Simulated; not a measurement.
# TaN: guest atoms put in

The task, for TaN: test it as a host for Cu and put Zn on empty sites and find the uptake energy and the swelling.

Program: an electronic-structure code. Level of theory: DFT r2SCAN, scalar-relativistic, plane waves, PAW. These are calculated values, not measurements.

5 further runs of the same task are left out: 5 set aside as unsound or not needed.

## (1) Starting point

The structure is hexagonal, space group P6_3mc (No. 186). The conventional cell has a = 3.134 Å, b = 3.134 Å, c = 6.089 Å, α = 90.00°, β = 90.00°, γ = 120.00°. Around Ta (site symmetry 3m) lie 4 N at 1.96 to 2.11 Å. N (site symmetry 3m) has 4 Ta at 1.96 to 2.11 Å as nearest neighbours.

As a file:

```cif
data_structure
_symmetry_space_group_name_H-M 'P6_3mc'
_symmetry_Int_Tables_number 186
_cell_length_a 3.1338
_cell_length_b 3.1338
_cell_length_c 6.0892
_cell_angle_alpha 90.000
_cell_angle_beta 90.000
_cell_angle_gamma 120.000
_cell_volume 51.79
loop_
_atom_site_label
_atom_site_type_symbol
_atom_site_symmetry_multiplicity
_atom_site_Wyckoff_symbol
_atom_site_fract_x
_atom_site_fract_y
_atom_site_fract_z
_atom_site_occupancy
Ta1 Ta 2 b 0.33333 0.66667 0.03137 1
N1 N 2 b 0.33333 0.66667 0.35363 1
```

It is the result of an earlier relaxation at this level (volume 12.95 Å³/atom; gap on the mesh: none (metal)).

Its energy, with the smearing taken to zero, is -20661.8863 eV for the 4-atom cell on a 12×12×6 mesh; differences below count from it.

## (2) Next: 1 Cu put on empty site 1 in a repeat of 2 host cells

The empty site lies 1.85 Å from the nearest host atom; the cell of 2 host cells is widened for the start only if the site is tight.

The cell holds 4 Ta, 4 N, 1 Cu: a = 3.173 Å, b = 6.346 Å, c = 6.166 Å, α = 90.00°, β = 90.00°, γ = 120.00°.

## (3) Quick check of gap, pressure and forces

File input.yaml:

```yaml
crystal:
  lattice:
    - [3.1731054631, 0.0, 0.0]
    - [-3.1731054632, 5.4959798799, 0.0]
    - [0.0, 0.0, 6.1655180637]
  atoms:
    - { symbol: Ta, position: [0.3333333333, 0.3333333333, 0.0313700747] }
    - { symbol: Ta, position: [0.3333333333, 0.8333333333, 0.0313700747] }
    - { symbol: Ta, position: [0.6666666667, 0.1666666667, 0.5313700747] }
    - { symbol: Ta, position: [0.6666666667, 0.6666666667, 0.5313700747] }
    - { symbol: "N", position: [0.3333333333, 0.3333333333, 0.3536299253] }
    - { symbol: "N", position: [0.3333333333, 0.8333333333, 0.3536299253] }
    - { symbol: "N", position: [0.6666666667, 0.1666666667, 0.8536299253] }
    - { symbol: "N", position: [0.6666666667, 0.6666666667, 0.8536299253] }
    - { symbol: Cu, position: [0.0, 0.0, 0.2916666667], spin: 1.0 }
basis:
  ecutwfc: 500
kpoints:
  mp_grid: { grid: [6, 6, 4] }
hamiltonian:
  xc: r2scan
scf:
  occupations: { method: gaussian, width: 0.1 }
  lower_state_search: "off"
output:
  forces: true
  stress: true
  eigenvalues: true
  populations: true
magnetization:
  spin_polarized: true
```

Started as:

```bash
$ dft run input.yaml --threads 2 --pin off --max-ram 5120MiB --backend cpu --events-out ev --progress --plain --runs-dir out
```

The program printed:

```text
Warning: RAYON_NUM_THREADS=2 ignored (pool sized by the plan → 2); use --threads N
Engine: dft, x86_64-unknown-linux-gnu
Pseudopotentials: kind: paw
Pseudopotential: Ta, paw, valence charge 13, recommended cutoff 500 eV (meta_gga), Ta.paw
Pseudopotential: N, paw, valence charge 5, recommended cutoff 500 eV (meta_gga), N.paw
Pseudopotential: Cu, paw, valence charge 19, recommended cutoff 500 eV (meta_gga), Cu.paw
Functional definition: r2SCAN
  parameter k0 = 0.174
  parameter k1 = 0.065
  parameter a1 = 4.9479
  exchange = r2scan_x(k0 = k0, k1 = k1, a1 = a1)
  correlation = r2scan_c
Crystal: 9 atoms, lattice volume = 107.522 Å³
Basis set: ecut = 500 eV, 2737 PW (Γ), exchange–correlation on 96×192×180 points (64 copies of the dense FFT grid, shifted against one another)
Bands: 56, of which v1, the nominal top of the filled ones, is band 46 counted from 1 (45 counted from 0)
Symmetry: 2 space group operations
Space group: Pm (ITA 6), of the structure as read, at distance tolerance 4.8e-5 Å
Magnetic group: BNS 6.18 (UNI 25), of the structure as read, at distance tolerance 4.8e-5 Å
k-points: 56 of 144 (time reversal used)
Non-local potential: Ta, projectors of the file, l = 0: 3, l = 1: 2, l = 2: 2, l = 3: 1
Non-local potential: N, projectors of the file, l = 0: 2, l = 1: 2, l = 2: 1
Non-local potential: Cu, projectors of the file, l = 0: 3, l = 1: 2, l = 2: 3, l = 3: 1
PAW form: soft (Blöchl's): semilocal exchange-correlation on the pseudo side does not see the compensation charge
PAW frozen core: Ta, regenerated for the run's functional (the file was generated under x = pbe(κ = 0.804, μ = 0.2195149727645171), c = pbe(β = 0.06672455060314922))
PAW frozen core: N, regenerated for the run's functional (the file was generated under x = pbe(κ = 0.804, μ = 0.2195149727645171), c = pbe(β = 0.06672455060314922))
PAW frozen core: Cu, regenerated for the run's functional (the file was generated under x = pbe(κ = 0.804, μ = 0.2195149727645171), c = pbe(β = 0.06672455060314922))
PAW one-centre angular grid: Ta, 590 points (default); XC on 160 Gauss nodes
PAW one-centre angular grid: N, 302 points (default); XC on 160 Gauss nodes
PAW one-centre angular grid: Cu, 590 points (default); XC on 160 Gauss nodes
Initial density: superposition of atomic densities (chi_scale 0.1, normalization cell, long waves kept (reshape's long-wave potential 0.06 eV rms))
Starting moments: Σ|m| = 1 μB on 1 of 9 sites
Initial wavefunctions: pseudopotential atomic-orbital guess
Functional: x = r2scan, c = r2scan; τ floored in thin density (d = 2e-4 eV/Å³)
SCF iter   1: F=-47716.005215 eV  HF=-47961.147231 eV  |F-HF|=2.45e2  |Δ(HF+E_count)|=         —  Δρ=2.62e-1 (↑2.62e-1 ↓2.52e-1)  dr2=2.61e2  dr2_τ=6.32e-1  dr2_m=4.36e-2  M=0.452 μB ∫|m|=1.261 μB  β_m=0.30  ethr=3.10e-3  ⟨swp⟩=5.9  Hψ=22562  notcnv=0
preconditioner: auto → Kerker (q_TF=auto, 2.653 Å⁻¹)  [metal: Δε(μ)=0.016 eV  Ē_g=9.265 eV  σ=0.100 eV  W_gap=0.09  n_scr=38 (ndim 8)  ℏωp=25.6 eV  f_vac=0.000  D(μ)=3.52/eV (n_scr^D=26)]
spin=Collinear: Kerker preconditioning applied to the charge; magnetization (m = ρ↑ − ρ↓) channel mixes plain (no charge-response kernel on spin).
SCF iter   2: F=-47911.098956 eV  HF=-47962.234239 eV  |F-HF|=5.11e1  |Δ(HF+E_count)|=    1.09e0  Δρ=1.56e-1 (↑7.45e-2 ↓1.56e-1)  dr2=2.97e1  dr2_τ=4.72e-1  dr2_m=1.86e0  M=0.022 μB ∫|m|=0.078 μB  β_m=0.30  ethr=3.10e-3  ⟨swp⟩=4.2  Hψ=21621  notcnv=0  defer=358  κ⁻¹=1.0e0(r=1)
SCF iter   3: F=-47945.663301 eV  HF=-47950.205787 eV  |F-HF|=4.54e0  |Δ(HF+E_count)|=    1.20e1  Δρ=7.05e-2 (↑2.44e-2 ↓7.05e-2)  dr2=4.57e0  dr2_τ=4.52e-2  dr2_m=7.71e-1  M=0.055 μB ∫|m|=0.113 μB  β_m=0.30  ethr=3.10e-3  ⟨swp⟩=4.0  Hψ=17347  notcnv=0  defer=346  κ⁻¹=2.0e-3(r=2)
SCF iter   4: F=-47947.713742 eV  HF=-47950.331657 eV  |F-HF|=2.62e0  |Δ(HF+E_count)|=   1.26e-1  Δρ=4.13e-2 (↑4.13e-2 ↓1.31e-2)  dr2=2.30e0  dr2_τ=1.81e-2  dr2_m=2.88e-1  M=0.109 μB ∫|m|=0.179 μB  β_m=0.30  ethr=3.10e-3  ⟨swp⟩=3.2  Hψ=15310  notcnv=0  defer=381  κ⁻¹=7.3e-5(r=3)
SCF iter   5: F=-47947.102515 eV  HF=-47950.967239 eV  |F-HF|=3.86e0  |Δ(HF+E_count)|=   6.36e-1  Δρ=5.17e-2 (↑1.94e-2 ↓5.17e-2)  dr2=3.79e0  dr2_τ=8.29e-3  dr2_m=2.71e-1  M=0.029 μB ∫|m|=0.070 μB  β_m=0.30  ethr=2.52e-3  ⟨swp⟩=2.4  Hψ=13728  notcnv=0  defer=384  κ⁻¹=1.2e-5(r=4)
SCF iter   6: F=-47948.921608 eV  HF=-47950.573794 eV  |F-HF|=1.65e0  |Δ(HF+E_count)|=   3.93e-1  Δρ=3.52e-2 (↑1.20e-2 ↓3.52e-2)  dr2=1.77e0  dr2_τ=4.63e-3  dr2_m=1.40e-1  M=0.026 μB ∫|m|=0.061 μB  β_m=0.30  ethr=2.52e-3  ⟨swp⟩=2.0  Hψ=9007  notcnv=0  defer=384  κ⁻¹=1.0e-5(r=5)
SCF iter   7: F=-47949.798649 eV  HF=-47950.389808 eV  |F-HF|=5.91e-1  |Δ(HF+E_count)|=   1.84e-1  Δρ=2.13e-2 (↑4.51e-3 ↓2.13e-2)  dr2=5.81e-1  dr2_τ=1.99e-3  dr2_m=7.38e-2  M=0.022 μB ∫|m|=0.054 μB  β_m=0.34  ethr=1.95e-3  ⟨swp⟩=2.0  Hψ=7245  notcnv=0  defer=385
Mixer restart at iter 7: flushing history
spin-set hold released at iteration 7 (site moments contracting): the magnetisation degrees of freedom join the quasi-Newton model from the next iteration; the mixer history was flushed
SCF iter   8: F=-47950.295516 eV  HF=-47950.307929 eV  |F-HF|=1.24e-2  |Δ(HF+E_count)|=   8.19e-2  Δρ=6.81e-3 (↑6.81e-3 ↓5.60e-3)  dr2=1.37e-2  dr2_τ=6.80e-4  dr2_m=3.38e-2  M=0.022 μB ∫|m|=0.051 μB  β_m=0.37  ethr=6.39e-4  ⟨swp⟩=2.0  Hψ=10627  notcnv=0  defer=384  κ⁻¹=1.0e0(r=1)
SCF iter   9: F=-47950.301427 eV  HF=-47950.306399 eV  |F-HF|=4.97e-3  |Δ(HF+E_count)|=   1.53e-3  Δρ=5.15e-3 (↑3.32e-3 ↓5.15e-3)  dr2=1.85e-2  dr2_τ=1.34e-4  dr2_m=1.55e-2  M=0.017 μB ∫|m|=0.041 μB  β_m=0.30  ethr=1.50e-5  ⟨swp⟩=2.0  Hψ=12322  notcnv=0  defer=381  κ⁻¹=1.1e-2(r=2)
[... 7 lines left out ...]
SCF iter  17: F=-47950.318056 eV  HF=-47950.318056 eV  |F-HF|=1.39e-8  |Δ(HF+E_count)|=   2.26e-5  Δρ=3.27e-5 (↑2.61e-5 ↓3.27e-5)  dr2=2.45e-6  dr2_τ=4.03e-9  dr2_m=2.20e-8  M=-0.000 μB ∫|m|=0.001 μB  β_m=1.09  ethr=1.90e-8  ⟨swp⟩=2.0  Hψ=8561  notcnv=0  defer=377  κ⁻¹=8.8e-7(r=8)
SCF iter  18: F=-47950.318055 eV  HF=-47950.318057 eV  |F-HF|=2.11e-6  |Δ(HF+E_count)|=   1.43e-6  Δρ=3.98e-5 (↑3.95e-5 ↓3.98e-5)  dr2=4.57e-6  dr2_τ=5.47e-9  dr2_m=7.55e-10  M=-0.000 μB ∫|m|=0.000 μB  β_m=0.67  ethr=2.69e-9  ⟨swp⟩=2.2  Hψ=9974  notcnv=0  defer=377  κ⁻¹=3.7e-6(r=8)
SCF iter  19: F=-47950.318057 eV  HF=-47950.318057 eV  |F-HF|=1.18e-7  |Δ(HF+E_count)|=   3.99e-7  Δρ=1.00e-5 (↑9.56e-6 ↓1.00e-5)  dr2=2.79e-7  dr2_τ=4.29e-10  dr2_m=2.77e-9  M=-0.000 μB ∫|m|=0.000 μB  β_m=0.50  ethr=2.69e-9  ⟨swp⟩=1.9  Hψ=7664  notcnv=0  defer=377  κ⁻¹=9.9e-7(r=8)
iter 20 did not close the SCF: its close was put off for a magnetic moment that had not settled (scf_convergence_deferred on its scf_iter line)
SCF iter  20: F=-47950.318057 eV  HF=-47950.318057 eV  |F-HF|=3.60e-8  |Δ(HF+E_count)|=   5.08e-8  Δρ=1.32e-6 (↑1.32e-6 ↓1.32e-6)  dr2=5.70e-9  dr2_τ=7.47e-11  dr2_m=2.24e-10  M=-0.000 μB ∫|m|=0.000 μB  β_m=0.40  ethr=1.10e-10  ⟨swp⟩=12.6  Hψ=25127  notcnv=0  κ⁻¹=1.0e-6(r=8)
iter 21 did not close the SCF: its close was put off for a magnetic moment that had not settled (scf_convergence_deferred on its scf_iter line)
SCF iter  21: F=-47950.318057 eV  HF=-47950.318057 eV  |F-HF|=1.22e-8  |Δ(HF+E_count)|=   2.55e-8  Δρ=1.68e-6 (↑1.08e-6 ↓1.68e-6)  dr2=5.01e-9  dr2_τ=3.53e-11  dr2_m=5.20e-10  M=-0.000 μB ∫|m|=0.000 μB  β_m=0.37  ethr=6.26e-12  ⟨swp⟩=1.0  Hψ=17765  notcnv=0  κ⁻¹=6.8e-7(r=8)
iter 22 did not close the SCF: its close was put off for a magnetic moment that had not settled (scf_convergence_deferred on its scf_iter line)
SCF iter  22: F=-47950.318057 eV  HF=-47950.318057 eV  |F-HF|=4.58e-10  |Δ(HF+E_count)|=   1.41e-8  Δρ=1.11e-6 (↑1.11e-6 ↓6.41e-7)  dr2=1.89e-9  dr2_τ=5.68e-12  dr2_m=1.60e-10  M=-0.000 μB ∫|m|=0.000 μB  β_m=0.34  ethr=5.50e-12  ⟨swp⟩=1.4  Hψ=17927  notcnv=0  κ⁻¹=7.7e-7(r=8)
SCF iter  23: F=-47950.318057 eV  HF=-47950.318057 eV  |F-HF|=2.47e-10  |Δ(HF+E_count)|=   1.09e-9  Δρ=3.63e-7 (↑3.63e-7 ↓3.26e-7)  dr2=1.57e-10  dr2_τ=3.03e-12  dr2_m=6.43e-11  M=-0.000 μB ∫|m|=0.000 μB  ethr=2.08e-12  ⟨swp⟩=1.0  Hψ=17689  notcnv=0
WARN: the starting moments were not kept: the SCF closed with an absolute magnetisation of 3.7e-5 μB, where they sum to 1 μB in size (1 site). That is at most 0.1 of that sum. Measured as dr2_m measures the in/out step, that magnetisation stands 1.2e-10 eV from none, at or under the dr2_threshold of 1.0e-7 eV: it is no larger than a step whose dr2_m would equal this threshold. The system may hold no moment; this SCF shows only that its start led to no more than that. To try another start: raise the starting moments (crystal.atoms[].spin, magnetization.per_species, magnetization.initial_magnetization, or on a non-collinear deck that types none of these the spinor_matrix: blocks that start its atoms; where the total moment is fixed, keep their sum and leave initial_magnetization as it is; typed ones take the place of any that the run laid by itself, positive ones on a crystal's lanthanoids without a Hubbard term where scf.initial_density.shell_occupations: [] is typed) or, if the notice of its spin-set hold's release reads "site moments contracting" or "site moments show no strong build", lengthen the hold (scf.mixing.spin_hold: { on: { confirm: 4 } }). Each may lead to a state that holds a moment. A second SCF, from the converged charge density, with the starting moments and any scf.initial_density.shell_occupations laid on it anew, would have followed, and was not run: the deck does not ask for one (magnetization.retry_lost_moments is false, the default). To let it run, set magnetization.retry_lost_moments: true and run the deck again, where that key's refused combinations let it; where memory then withholds it, that run's warning says so.
SCF 1 converged in 23 iterations: F = -47950.318057 eV  dr2 = 1.57e-10
this state was not tested for a lower state beside it, because the mixer in use, unlike msr1, does not test its closes by its own steps (another_mixer; see scf.mixing.algorithm and scf.lower_state_search)
SCF converged after 23 iterations
Magnetization: -0.0000 μB (45.5000 up, 45.5000 down)
Absolute magnetization: 0.0000 μB (∫|ρ↑−ρ↓|, with the PAW one-centre terms)
Spin contamination: 0.0000 ħ² per cell (⟨S²⟩ above its minimum at these occupations)
Per-site moments (μB) at R_I (Å): [(2.7548595239993774e-7, 0.8195958086578199), (-9.515266319517819e-7, 0.8195958086578199), (-1.5374813483026218e-6, 0.8195958086578202), (9.04943531360983e-7, 0.8195958086578202), (1.7190286222599727e-6, 0.771953895078433), (2.492936916216575e-6, 0.771953895185723), (5.600351769561926e-7, 0.8195958086578202), (-1.1117699939411302e-6, 0.8195958086578202), (3.0350387546587404e-6, 0.771953895078433)]
Free energy (F): -47950.318057 eV
Harris-Foulkes:  -47950.318057 eV  (|F-HF|=2.47e-10)
Internal energy: -47950.290970 eV  (E = F + TS)
E sigma→0 (E₀):  -47950.304514 eV
Entropy (-TS):   -0.027087 eV (-3.010 meV/atom)
Fermi energy:    18.378355 eV
--- Per-component energies (eV) ---
  E_band       = -845.933889
  E_kinetic    = 2311.594413
  E_local      = -9442.847164  (includes V_loc(G=0)·N_el)
  E_nonlocal   = 637.916288
  E_hartree    = 3990.725968
  E_xc         = -1147.379370
  E_vxc        = -1361.119125  (∫ρ·V_xc dr)
  E_paw        = -35883.954723  (= ΣΔE_a)
  E_vpaw       = -1046.530074  (= ΣTr[D̂ρ^β])
  E_aug_tail   = 0.000577  (compensation charges beyond the density's cutoff)
  E_vtau       = 73.599886  (kinetic-family band-sum trace: ∫τ·v_τ [+ j·A + Jᵃ·Aᵃ] dr)
  E_ewald      = -8412.902472
  E_core_change = -3.444487  (= ΣΔE_core)
  E_smearing   = -0.027087  (= −TS)
  E_closure    = 0.000000  (closes the sum)
  Σ components = -47950.318057   (vs F -47950.318057, Δ=0.00e0)
--- Forces (eV/Å), atoms counted from 1 ---
  atom   1  Ta    -0.00000000     1.59335973    -2.32921405
  atom   2  Ta     0.00000000    -1.56970436    -4.07126025
  atom   3  Ta    -0.00000000     2.88518302     4.74440611
  atom   4  Ta     0.00000000    -3.02462495     2.74035268
  atom   5  N     -0.00000000     2.02919750     0.39861231
  atom   6  N      0.00000000    -1.96724134     0.55552303
  atom   7  N      0.00000000    -0.09526707    -0.01414706
  atom   8  N     -0.00000000     0.10275192    -0.24946113
  atom   9  Cu    -0.00000000     0.04634693    -1.77487779
  max |Σ_I F_I| component: 6.61e-5 eV/Å
--- Stress (GPa, compression-positive) ---
       21.112921       0.000000       0.000000
        0.000000      19.884184      -0.094081
        0.000000      -0.094080      25.936888
  P = ⅓ Tr σ = 22.3113 GPa (223.113 kbar)
--- Band table (eV; the first three rows and the last of 112) ---
  k-point 0 ↑: bands = ["-100.9895", "-56.8566", "-56.8461", "-56.8340", "-52.5292", "-52.4698", "-52.4603", "-52.4113", "-18.8830", "-18.7272", "-18.6484", "-18.5947", "-18.5146", "-18.4287", "-18.3601", "-18.2457", "-18.2081", "-18.1968", "-18.0998", "-18.0911", "-1.0310", "0.3132", "1.5163", "1.9384", "8.7806", "9.1854", "9.4404", "10.0808", "10.1824", "10.5662", "11.3832", "11.6122", "12.1200", "12.2401", "12.7713", "13.0286", "13.3561", "13.4278", "14.0430", "14.5368", "14.9890", "16.0035", "16.4030", "17.0492", "17.1311", "18.3750", "18.3884", "19.1327", "19.9441", "19.9799", "20.2713", "20.7144", "20.7614", "20.9165", "21.5008", "21.9215"]
  k-point 1 ↑: bands = ["-100.9895", "-56.8566", "-56.8461", "-56.8340", "-52.5290", "-52.4696", "-52.4607", "-52.4113", "-18.8590", "-18.7188", "-18.6686", "-18.5690", "-18.5276", "-18.4562", "-18.3589", "-18.2447", "-18.2096", "-18.1961", "-18.1008", "-18.0919", "-0.9321", "0.3566", "1.3676", "1.9126", "8.7822", "9.1963", "9.3948", "10.0099", "10.2821", "10.4502", "11.4152", "11.5665", "12.2434", "12.2824", "12.6060", "13.0186", "13.2878", "13.3380", "13.8362", "14.5732", "14.8815", "16.0988", "16.8667", "17.3359", "17.5122", "18.6297", "18.6304", "19.1536", "19.7982", "19.8338", "20.0813", "20.9274", "21.1358", "21.2257", "21.5325", "22.0282"]
  k-point 2 ↑: bands = ["-100.9895", "-56.8566", "-56.8461", "-56.8340", "-52.5288", "-52.4693", "-52.4612", "-52.4114", "-18.8375", "-18.7086", "-18.6377", "-18.6136", "-18.5277", "-18.4763", "-18.3576", "-18.2436", "-18.2112", "-18.1955", "-18.1018", "-18.0928", "-0.8252", "0.4225", "1.1885", "1.8862", "8.7827", "9.2072", "9.3539", "9.9612", "10.3151", "10.3948", "11.4479", "11.5373", "12.3062", "12.4165", "12.5070", "12.9578", "13.1944", "13.2173", "13.5992", "14.6141", "14.7958", "16.2320", "17.3112", "17.7342", "17.9403", "19.1278", "19.1297", "19.2173", "19.3204", "19.4744", "19.5883", "21.0754", "21.4886", "21.8679", "22.0705", "22.2050"]
  k-point 55 ↓: bands = ["-100.9893", "-56.8547", "-56.8547", "-56.8323", "-52.5100", "-52.4511", "-52.4482", "-52.4007", "-18.7385", "-18.6954", "-18.6599", "-18.6256", "-18.5464", "-18.5318", "-18.4710", "-18.4623", "-18.4363", "-18.3530", "-18.3246", "-18.2925", "-0.2917", "0.6526", "1.8876", "1.9269", "8.4823", "9.8882", "10.0448", "10.4367", "10.8487", "11.1101", "11.3659", "11.8987", "11.9380", "12.1434", "12.2369", "12.4485", "12.9444", "13.2890", "13.4864", "13.7107", "13.7167", "15.4731", "16.8425", "16.9492", "17.2364", "18.8517", "18.9467", "19.0544", "19.1272", "20.6837", "20.9681", "21.0352", "21.1305", "22.0484", "22.1479", "22.2909"]
--- Löwdin populations: 9 sites ---
  site symbol       q [e]    m [muB]
     0     Ta     12.2241     0.0000
     1     Ta     12.2830    -0.0000
     2     Ta     12.3705    -0.0000
     3     Ta     12.2876     0.0000
     4      N      5.7689     0.0000
     5      N      5.7987     0.0000
     6      N      5.7216     0.0000
     7      N      5.7314    -0.0000
     8     Cu     18.1756     0.0000
  spilling = 0.007017 (of n_electrons = 91.000000)
```

It took 2.3 min on 2 threads of AMD EPYC 7B13 (Zen 3), shared host.

The SCF converged, but the job hit its time limit in the analysis after it, so its record is incomplete and it isn't used below.

## (4) Next: 2 Zn put on empty site 1 in one host cell

The empty site lies 1.85 Å from the nearest host atom; the cell of 1 host cell is widened for the start only if the site is tight.

The cell holds 2 Ta, 2 N, 2 Zn: a = 3.323 Å, b = 3.323 Å, c = 6.457 Å, α = 90.00°, β = 90.00°, γ = 120.00°.

(Part 1 of 3 ends here.)
